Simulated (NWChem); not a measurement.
# A workflow on HBr (hydrogen bromide)

We compute a structure relaxation (BLYP-D2/def2-SVPD), then the harmonic vibrations, then a single-point energy (MP2/def2-SVPD) of HBr (hydrogen bromide). 

The results are computed with NWChem 7.3.0.

2 further runs of the same task are left out: 1 that didn't finish, 1 set aside as unsound or not needed.

**What was measured.**

From Huber and Herzberg, Constants of Diatomic Molecules, for the gas: bond length 1.41444 Å; harmonic wavenumber 2648.97 cm⁻¹.

How close the calculation comes is told below.

**1. The molecule**

The species is HBr (2 atoms), meant as a singlet with charge 0. As SMILES, `Br`. Geometry: relaxed at GFN2-xTB. The run starts from this shape.

Bond lengths: Br1–H2 1.401 Å.

**2. A geometry optimisation at BLYP-D2/def2-SVPD (run 1)**

Input file brh.xyz:

```xyz
2
BrH BLYP
Br    -0.594900     0.214950    -0.300840
H      0.594900    -0.214950     0.300840
```

Input file brh.nw:

```
start brh
title "BrH BLYP"
memory total 2200 mb

geometry units angstrom
  load brh.xyz
end

basis "ao basis" spherical bse
  Br library def2-SVPD
  H library def2-SVPD
end

dft
  xc becke88 lyp
  mult 1
  disp vdw 2
  grid fine
  maxiter 150
  mulliken
  print low
end

driver
  loose
  maxiter 50
end

task dft optimize
```

On the command line:

```bash
$ nwchem brh.nw > brh.out
```

Output:

```text
[...]
 Group name             C4v
[...]
 d= 0,ls=0.0,diis     1  -2574.4465198043 -2.59D+03  1.36D-02  2.92D-01     0.6
[...]
         Total DFT energy =    -2574.471336214060
[...]
@    0   -2574.47133621  0.0D+00  0.02074  0.02074  0.00000  0.00000      2.7
[...]
         Total DFT energy =    -2574.472039909941
[...]
         Total DFT energy =    -2574.472108099386
[...]
@    1   -2574.47210810 -7.7D-04  0.00095  0.00095  0.02115  0.03663      5.8
[...]
 d= 0,ls=0.0,diis     4  -2574.4721099228 -6.54D-08  2.34D-06  8.69D-09     6.9
         Total DFT energy =    -2574.472109922788
      One electron energy =    -3607.013670568124
           Coulomb energy =     1111.350058132662
    Exchange-Corr. energy =      -91.657105983824
 Nuclear repulsion energy =       12.848613450170
    Dispersion correction =       -0.000004953673
[...]
      Total Density - Mulliken Population Analysis
     ---------------------------------------------
    Atom       Charge   Shell Charges
 -----------   ------   -------------------------------------------------------
    1 Br  35    35.11   2.00  2.00  1.99  1.51  0.38  0.04  6.00  5.97  2.39  2.65  0.16  8.18  1.76  0.08  0.01
    2 H    1     0.89   0.68  0.10  0.03  0.08
[...]
         Total DFT energy =  -2574.472109922788
                         DFT ENERGY GRADIENTS
    atom               coordinates                        gradient
                 x          y          z           x          y          z
   1 Br      0.000000   0.000000  -0.111913    0.000000   0.000000   0.000090
   2 H       0.000000   0.000000   2.612116    0.000000   0.000000  -0.000090
[...]
@    2   -2574.47210992 -1.8D-06  0.00009  0.00009  0.00101  0.00175      7.5
[...]
      Optimization converged
[...]
@    2   -2574.47210992 -1.8D-06  0.00009  0.00009  0.00101  0.00175      7.5
[...]
```

Wall time 8.4 s (1 thread of AMD EPYC 7R43 (Zen 3), shared host); peak memory 0.1 GiB.

Steps, from the record of the run:

```csv
step,energy from the first frame kept (eV)
0,0.0000
1,-0.0210
2,-0.0211
```

After the run. Bond lengths: Br1–H2 1.441 Å.

**3. The harmonic vibrations at BLYP-D2/def2-SVPD (run 2)**

Input file brh2.nw:

```
restart brh
title "BrH"
memory 2200 mb
charge 0
dft
   xc becke88 lyp
   disp vdw 2
   grid fine
   maxiter 150
   mulliken
   noprint "final vectors analysis"
end
task dft freq
```

On the command line:

```bash
$ nwchem brh2.nw > brh2.out
```

Output:

```text
[...]
 d= 0,ls=0.0,diis     1  -2574.4721072432 -2.59D+03  9.29D-07  1.09D-09     0.5
 d= 0,ls=0.0,diis     2  -2574.4721072432  1.36D-12  5.03D-07  1.33D-09     0.8
         Total DFT energy =    -2574.472107243169
      One electron energy =    -3607.013022451085
           Coulomb energy =     1111.349387247277
    Exchange-Corr. energy =      -91.657080535859
 Nuclear repulsion energy =       12.848613450170
    Dispersion correction =       -0.000004953673
[...]
      Total Density - Mulliken Population Analysis
     ---------------------------------------------
    Atom       Charge   Shell Charges
 -----------   ------   -------------------------------------------------------
    1 Br  35    35.11   2.00  2.00  1.99  1.51  0.38  0.04  6.00  5.97  2.39  2.65  0.16  8.18  1.76  0.08  0.01
    2 H    1     0.89   0.68  0.10  0.03  0.08
[...]
 Zero-Point correction to Energy  =    3.624 kcal/mol  (  0.005775 au)
 Thermal correction to Energy     =    5.105 kcal/mol  (  0.008135 au)
 Thermal correction to Enthalpy   =    5.697 kcal/mol  (  0.009078 au)
 Total Entropy                    =   47.483 cal/mol-K
   - Translational                =   39.070 cal/mol-K (mol. weight =  80.9243)
   - Rotational                   =    8.413 cal/mol-K (symmetry #  =        1)
   - Vibrational                  =    0.000 cal/mol-K
 Cv (constant volume heat capacity) =    4.967 cal/mol-K
   - Translational                  =    2.979 cal/mol-K
   - Rotational                     =    1.986 cal/mol-K
   - Vibrational                    =    0.001 cal/mol-K
[...]
 Normal Eigenvalue ||           Projected Infra Red Intensities
  Mode   [cm**-1]  || [atomic units] [(debye/angs)**2] [(KM/mol)] [arbitrary]
 ------ ---------- || -------------- ----------------- ---------- -----------
    1        0.000 ||    0.000167           0.004         0.163       0.275
    2        0.000 ||    0.000167           0.004         0.163       0.275
    3        0.000 ||    0.013226           0.305        12.893      21.784
    4        0.000 ||    0.013226           0.305        12.893      21.784
    5        0.000 ||    0.000000           0.000         0.000       0.000
    6     2536.216 ||    0.009643           0.222         9.400      15.882
 ----------------------------------------------------------------------------
[...]
```

Run time: 15 s. Hardware: 1 thread of AMD EPYC 7R43 (Zen 3), shared host; peak memory 0.14 GiB.

**4. A single-point energy at MP2/def2-SVPD (run 3)**

Input file brh.nw:

```
start brh
title "BrH"
memory stack 880 mb heap 220 mb global 1100 mb
geometry units angstroms
 Br     0.000000     0.000000    -0.059222
 H      0.000000     0.000000     1.382273
end
basis "ao basis" spherical bse
 Br library def2-SVPD
 H library def2-SVPD
end
scf
 maxiter 150
 print low
end
mp2
 freeze core 9
end
task mp2 energy
```

On the command line:

```bash
$ nwchem brh.nw > brh.out
```

Output:

```text
[...]
 Group name             C4v
[...]
  functions       =    49
[...]
  wavefunction    = RHF
[...]
         Total SCF energy =  -2572.688731941076
      One-electron energy =  -3608.065294250821
      Two-electron energy =   1022.527954638550
 Nuclear repulsion energy =     12.848607671195
        Time for solution =      3.3s
[...]
          Total MP2 energy         -2572.937707885039
[...]
```

It took 5.1 s on 1 thread of AMD EPYC 7R43 (Zen 3), shared host; peak memory 0.11 GiB.

**5. What came out**

```
                                                                           quantity             value
                                  run 1, BLYP-D2/def2-SVPD: total energy at the end    -2574.47211 Eh
                                              run 1, BLYP-D2/def2-SVPD: bond length           1.441 Å
                                        run 1, BLYP-D2/def2-SVPD: dispersion energy      -0.01 kJ/mol
                                      run 2, BLYP-D2/def2-SVPD: harmonic wavenumber         2536 cm⁻¹
                                        run 2, BLYP-D2/def2-SVPD: zero-point energy       15.2 kJ/mol
run 2, BLYP-D2/def2-SVPD: ideal-gas entropy at 298.15 K (symmetry number 1 as used)  47.5 cal/(mol K)
                                                 run 3, MP2/def2-SVPD: total energy    -2572.93771 Eh
                  run 3, MP2/def2-SVPD: correlation energy (9 core orbitals frozen)        -249.0 mEh
```

**Reading.** The optimisation (run 1, BLYP-D2/def2-SVPD) took 3 steps and changed the energy by -0.021 eV. The one mode (run 2, BLYP-D2/def2-SVPD) is real, so the shape is a minimum at this level. At BLYP-D2/def2-SVPD: The measured harmonic wavenumber is 2649 cm⁻¹ (Huber and Herzberg, Constants of Diatomic Molecules); the computed value is 113 cm⁻¹ (4 %) too low.
